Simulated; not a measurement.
# YIn3: response to strain, part 2 of 2

Aim: deform YIn3 (zz strain of -1 %) and compute stress, forces and field gradients with LAPW, PAW and all-electron datasets made for the crystal.

DFT PBEsol; a database cell (COD). «Crystal datasets» are all-electron PAW datasets made for this crystal.

### Step 5. All-electron PAW on datasets made for the crystal

input.yaml reads:

```yaml
crystal:
  lattice:
    - [4.6, 0.0, 0.0]
    - [0.0, 4.6, 0.0]
    - [0.0, 0.0, 4.554]
  atoms:
    - { symbol: "Y", position: [0.0, 0.0, 0.0] }
    - { symbol: In, position: [0.0, 0.5, 0.5] }
    - { symbol: In, position: [0.5, 0.0, 0.5] }
    - { symbol: In, position: [0.5, 0.5, 0.0] }
kpoints:
  mp_grid: { grid: [8, 8, 8] }
scf:
  occupations: { method: fermi_dirac, width: 0.08 }
hamiltonian:
  xc: pbesol
  pseudopotentials: { kind: all_electron, datasets: crystal }
output:
  forces: true
  stress: true
  eigenvalues: true
  efg: { contact_densities: true }
```

On the command line:

```console
> dft run input.yaml --threads 1 --pin off --max-ram 4096MiB --backend cpu --events-out ev --progress --plain --runs-dir out
```

The program printed:

```text
hamiltonian.pseudopotentials.datasets: crystal makes datasets for this crystal and solves the spheres of its atoms anew in each pass: cutoff 260.0 eV, the density's 1040.0 eV; for an error of 0.50 meV an atom under PBE, 2.0 meV for the cell; an energy difference from a run of another recipe may be off by several times the error for the cell, under r2SCAN by more, where some 0.1 meV an atom stays at smaller errors; Y in spheres of 1.376 Å, 11 of its electrons in bands; In in spheres of 1.376 Å, 13 of its electrons in bands
Y, In: output.efg is read without spin–orbit coupling, which moves field gradients at and beside such atoms by some per cent and up to a factor of two; PAW files take it under magnetization.noncollinear and magnetization.spin_orbit
Engine: dft
Pseudopotentials: kind: all_electron
Pseudopotential: Y, paw, valence charge 11, recommended cutoff 260 eV (normal), Koelling and Harmon's equation, gaussian nucleus
Pseudopotential: In, paw, valence charge 13, recommended cutoff 260 eV (normal), Koelling and Harmon's equation, gaussian nucleus
Functional definition: PBEsol
  exchange = pbesol_x
  correlation = pbesol_c
Crystal: 4 atoms, lattice volume = 96.363 Å³
Basis set: ecut = 260 eV, 923 PW (Γ), exchange–correlation on 50×50×48 points (8 copies of the dense FFT grid, shifted against one another)
Bands: 30, of which v1, the nominal top of the filled ones, is band 25 counted from 1 (24 counted from 0)
Symmetry: 16 space group operations
Space group: P4/mmm (ITA 123), of the structure as read, at distance tolerance 4.6e-5 Å
k-points: 75 of 512
Non-local potential: Y, projectors of the file, l = 0: 2, l = 1: 2, l = 2: 1
Non-local potential: In, projectors of the file, l = 0: 1, l = 1: 1, l = 2: 2
PAW form: soft (Blöchl's): semilocal exchange-correlation on the pseudo side does not see the compensation charge
PAW one-centre angular grid: Y, 590 points (default); XC on its mesh's 1893 points in the sphere
PAW one-centre angular grid: In, 590 points (default); XC on its mesh's 1869 points in the sphere
Initial density: superposition of atomic densities (neutral atoms: chi_scale 0, normalization atom)
Initial wavefunctions: pseudopotential atomic-orbital guess
Functional: x = pbesol(κ = 0.804, μ = 0.12345679012345678), c = pbesol(β = 0.046)
iter 1 solved again at ethr=1.83e-3 eV; its pass at ethr=1.00e-1 eV (dr2=9.16e-1 eV) is discarded
SCF iter   1: F=—  HF=-571988.745691 eV  |F-HF|=—  |Δ(HF+E_count)|=         —  Δρ=2.43e-2  dr2=9.33e-1  ethr=1.83e-3  ⟨swp⟩=3.1  Hψ=10986  notcnv=0
preconditioner: auto → Kerker (q_TF=auto, 2.446 Å⁻¹)  [metal: Δε(μ)=0.006 eV  Ē_g=14.262 eV  σ=0.080 eV  W_gap=0.02  n_scr=26 (ndim 8)  ℏωp=26.2 eV  f_vac=0.000  D(μ)=1.45/eV (n_scr^D=6)]
SCF iter   2: F=—  HF=-571988.550387 eV  |F-HF|=—  |Δ(HF+E_count)|=   1.95e-1  Δρ=1.55e-2  dr2=4.00e-1  ethr=1.83e-3  ⟨swp⟩=2.0  Hψ=4500  notcnv=0  defer=2
iter 3 solved again at ethr=5.80e-5 eV; its pass at ethr=8.00e-4 eV (dr2=2.90e-2 eV) is discarded
SCF iter   3: F=—  HF=-571988.415039 eV  |F-HF|=—  |Δ(HF+E_count)|=   1.35e-1  Δρ=3.88e-3  dr2=2.76e-2  ethr=5.80e-5  ⟨swp⟩=2.9  Hψ=9635  notcnv=0  defer=2
SCF iter   4: F=—  HF=-571988.408188 eV  |F-HF|=—  |Δ(HF+E_count)|=   6.85e-3  Δρ=1.72e-3  dr2=4.73e-3  ethr=5.52e-5  ⟨swp⟩=3.1  Hψ=5105  notcnv=0
SCF iter   5: F=—  HF=-571988.409269 eV  |F-HF|=—  |Δ(HF+E_count)|=   1.08e-3  Δρ=4.28e-4  dr2=4.07e-4  ethr=9.47e-6  ⟨swp⟩=3.0  Hψ=5246  notcnv=0
SCF iter   6: F=—  HF=-571988.409107 eV  |F-HF|=—  |Δ(HF+E_count)|=   1.62e-4  Δρ=1.79e-4  dr2=4.06e-5  ethr=8.14e-7  ⟨swp⟩=3.4  Hψ=5779  notcnv=0
SCF iter   7: F=—  HF=-571988.409100 eV  |F-HF|=—  |Δ(HF+E_count)|=   7.03e-6  Δρ=6.11e-5  dr2=5.58e-6  ethr=8.11e-8  ⟨swp⟩=3.1  Hψ=5421  notcnv=0
SCF iter   8: F=—  HF=-571988.409101 eV  |F-HF|=—  |Δ(HF+E_count)|=   8.50e-7  Δρ=1.74e-5  dr2=5.64e-7  ethr=1.12e-8  ⟨swp⟩=3.1  Hψ=4692  notcnv=0
SCF iter   9: F=-571988.409101 eV  HF=-571988.409101 eV  |F-HF|=4.19e-8  |Δ(HF+E_count)|=   5.96e-8  Δρ=5.86e-6  dr2=6.22e-8  ethr=1.13e-9  ⟨swp⟩=3.2  Hψ=4665  notcnv=0
SCF 1 converged in 9 iterations: F = -571988.409101 eV  dr2 = 6.22e-8
  Residual-converged pass: ⟨swp⟩=4.1  Hψ=5993  notcnv=0  max |occ|·‖R‖ = 6.7e-6 eV (tolerance 6.7e-6 eV)  dr2=6.17e-8  dr2_onsite=1.45e-8  max |Δocc| = 1.2e-8
SCF converged after 9 iterations
Free energy (F): -571988.409101 eV
Harris-Foulkes:  -571988.409101 eV  (|F-HF|=4.19e-8)
Internal energy: -571988.378414 eV  (E = F + TS)
E sigma→0 (E₀):  -571988.393758 eV
Entropy (-TS):   -0.030686 eV (-7.672 meV/atom)
Past the cutoff: the bands carry plane waves up to 1.75 times it, of which those up to 1.5 times it add -0.000224 eV an atom, each by itself; the spheres take 0.000402 eV an atom off the energy for waves past 1.75 times it
By the cutoff:   a pressure is off by up to 0.007 GPa (1.2 times the spheres' own share and the shells' term, over an atom's volume, and 0.004 GPa: a bound that held against runs at twice the plane waves)
Past the cutoffs: a stress includes 0.0004 GPa for waves and charges beyond them, in addition to the slope of what the spheres take
In the spheres:  the bands' charges fall short by 2.0e-6 e at most (sound up to 1e-3)
Fermi energy:    14.989473 eV
--- Per-component energies (eV) ---
  The terms above E_closure are by the made datasets' own strengths, without shells solved beside the bands.
--- Forces (eV/Å), atoms counted from 1 ---
  atom   1  Y     -0.00000000     0.00000000     0.00000000
  atom   2  In     0.00000000     0.00000000     0.00000000
  atom   3  In     0.00000000    -0.00000000     0.00000000
  atom   4  In     0.00000000     0.00000000     0.00000000
  max |Σ_I F_I| component: 1.54e-29 eV/Å
--- Stress (GPa, compression-positive) ---
       -0.884611       0.000000       0.000000
        0.000000      -0.884611       0.000000
        0.000000       0.000000      -0.280892
  P = ⅓ Tr σ = -0.6834 GPa (-6.834 kbar)
--- PAW observables at the nuclei: V_zz in 10²¹ V/m², potentials from the cell's mean, atoms counted from 1 ---
  atom   1  Y  V_zz =    -0.368336   η = 0.0000   by run symmetry: allowed
            electrostatic potential = -5716.591012 V   contact ρ = 443208.529027 e/Å³
  atom   2  In V_zz =   +11.560091   η = 0.0203   by run symmetry: allowed
            electrostatic potential = -7939.874684 V   contact ρ = 1131323.174760 e/Å³
  atom   3  In V_zz =   +11.560091   η = 0.0203   by run symmetry: allowed
            electrostatic potential = -7939.874684 V   contact ρ = 1131323.174753 e/Å³
  atom   4  In V_zz =   +11.062838   η = 0.0000   by run symmetry: allowed
            electrostatic potential = -7939.864789 V   contact ρ = 1131322.549367 e/Å³
--- Band table (eV; the first three rows and the last of 75) ---
  k-point 0: bands = ["-27.6243", "-7.6887", "-7.6887", "-7.6819", "0.2326", "0.2331", "0.2331", "0.2441", "0.4254", "0.4349", "0.5890", "0.5890", "0.5890", "0.6913", "0.6954", "0.8493", "0.8766", "0.8824", "0.8824", "5.5789", "12.0730", "12.1900", "13.3472", "13.3472", "13.4565", "17.0387", "17.0754"]
  k-point 1: bands = ["-27.6242", "-7.6892", "-7.6892", "-7.6886", "0.2495", "0.2505", "0.2546", "0.2546", "0.4406", "0.4411", "0.5837", "0.5920", "0.5920", "0.6828", "0.6918", "0.8375", "0.8558", "0.8558", "0.8766", "5.7087", "11.3285", "12.1719", "13.3803", "13.3803", "14.1090", "16.8029", "16.8029"]
  k-point 2: bands = ["-27.6238", "-7.7046", "-7.6902", "-7.6902", "0.2633", "0.2992", "0.3167", "0.3167", "0.4552", "0.4838", "0.5700", "0.5986", "0.5986", "0.6460", "0.6927", "0.7825", "0.7825", "0.8044", "0.8766", "6.0927", "10.0252", "12.4716", "13.4456", "13.4456", "14.9900", "15.9022", "16.4759"]
  k-point 74: bands = ["-27.6218", "-7.7130", "-7.7130", "-7.7099", "0.3559", "0.3600", "0.3600", "0.3683", "0.4348", "0.4486", "0.4486", "0.6163", "0.6259", "0.6259", "0.6455", "0.6478", "0.8437", "0.8437", "0.8479", "10.0004", "10.0004", "10.0183", "11.2032", "12.5632", "12.5632", "12.6044", "16.9340"]
```

Run time: 24 s. Hardware: 1 thread of Intel Xeon Platinum 8488C (Sapphire Rapids), shared host; peak memory 0.76 GiB.

Result: pressure -0.68 GPa; no gap; Vzz Y1 -0.37 (η = 0.00), In2 11.56 (η = 0.02), In4 11.06 (η = 0.00) (10²¹ V/m²).

### Step 6. Side by side

Stress (GPa, compression positive):

| method | xx | yy | zz | yz | xz | xy |
| --- | --- | --- | --- | --- | --- | --- |
| LAPW | -0.88 | -0.88 | -0.28 | 0.00 | 0.00 | 0.00 |
| PAW | -0.89 | -0.89 | -0.29 | 0.00 | 0.00 | 0.00 |
| crystal datasets | -0.88 | -0.88 | -0.28 | 0.00 | 0.00 | 0.00 |

```
          method  pressure (GPa)  Vzz Y1 (10²¹ V/m²)  Vzz In2 (10²¹ V/m²)  Vzz In4 (10²¹ V/m²)  SCF cycles, by the record's count
            LAPW           -0.68                   –                    –                    –                                 12
             PAW           -0.69               -0.37                11.52                11.02                                  6
crystal datasets           -0.68               -0.37                11.56                11.06                                  9
```

### Step 7. Outcome

What follows sums up all 2 parts.

| quantity | value |
| --- | --- |
| pressure | LAPW -0.68, PAW -0.69, crystal datasets -0.68 GPa |
| largest shear or deviatoric stress (LAPW) | 0.40 GPa |

What this shows: The largest part of the stress beyond the pressure is 0.40 GPa in size, in the zz component; the atoms are carried along and not relaxed. No run of the undeformed cell stands beside it, so pressure and stress hold what the given cell had before the change, as far as its symmetry allows. PAW: stress within 0.01 GPa of LAPW. Crystal datasets: stress within 0.01 GPa of LAPW.
